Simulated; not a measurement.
# Sn⁴⁺ in [Kr] 4d10: an all-electron calculation

What are the levels of the tin ion Sn4+, how large are its shells, and how does its energy divide?

Method: scalar-relativistic Kohn-Sham, PBE, spin-polarised, spherical densities, finite nucleus. Code: a radial shooting solver on a logarithmic mesh, Libxc functionals.

**1. The system**

| Property | Result |
| --- | --- |
| element | tin (Z = 50) |
| charge | +4 |
| electrons | 46 |
| configuration | [Kr] 4d10 |
| nuclear rms radius | 4.6519 fm |

The outer shells:

Sn⁴⁺
```
[Kr] core
4d [↑↓][↑↓][↑↓][↑↓][↑↓]
```

**2. The calculation**

Settings of this run:

```text
Z 50
configuration [Kr] 4d10
relativity scalar-relativistic
functional pbe,pbe
spin polarised
nucleus finite rms 4.6519 fm
c 137.035999084
```

Q: Predict the outcome of this run.

As calculated:

| quantity | value |
| --- | --- |
| total energy | -6173.62632 hartree |
| exchange-correlation share of it | 2.65 % |
| −T/E | 1.0440 |
| highest occupied level | 4d, -67.686 eV |
| most extended occupied level | 4d up, <r> = 1.07 bohr |
| radius at density 0.001 e/bohr³ | 2.77 bohr |
| maxima of the radial density | 4 |
| ionisation energy, NIST | 77.03 (exp.) eV |

4 principal shells are occupied and 4 maxima appear in the radial density. −T/E is 1.044: with relativity the kinetic term as defined here no longer equals −E. The top level binds by 67.686 eV, 88 % of the NIST ionisation energy of 77.03 eV; the potential of a semilocal functional falls off too fast, so its top eigenvalue is too shallow. 

**Sources of the measured values.**

From NIST: ionisation energy of Sn⁴⁺ 77.03 ± 0.04 eV.

The run behind this needed 0.19 s of wall time on one thread (processor not recorded).
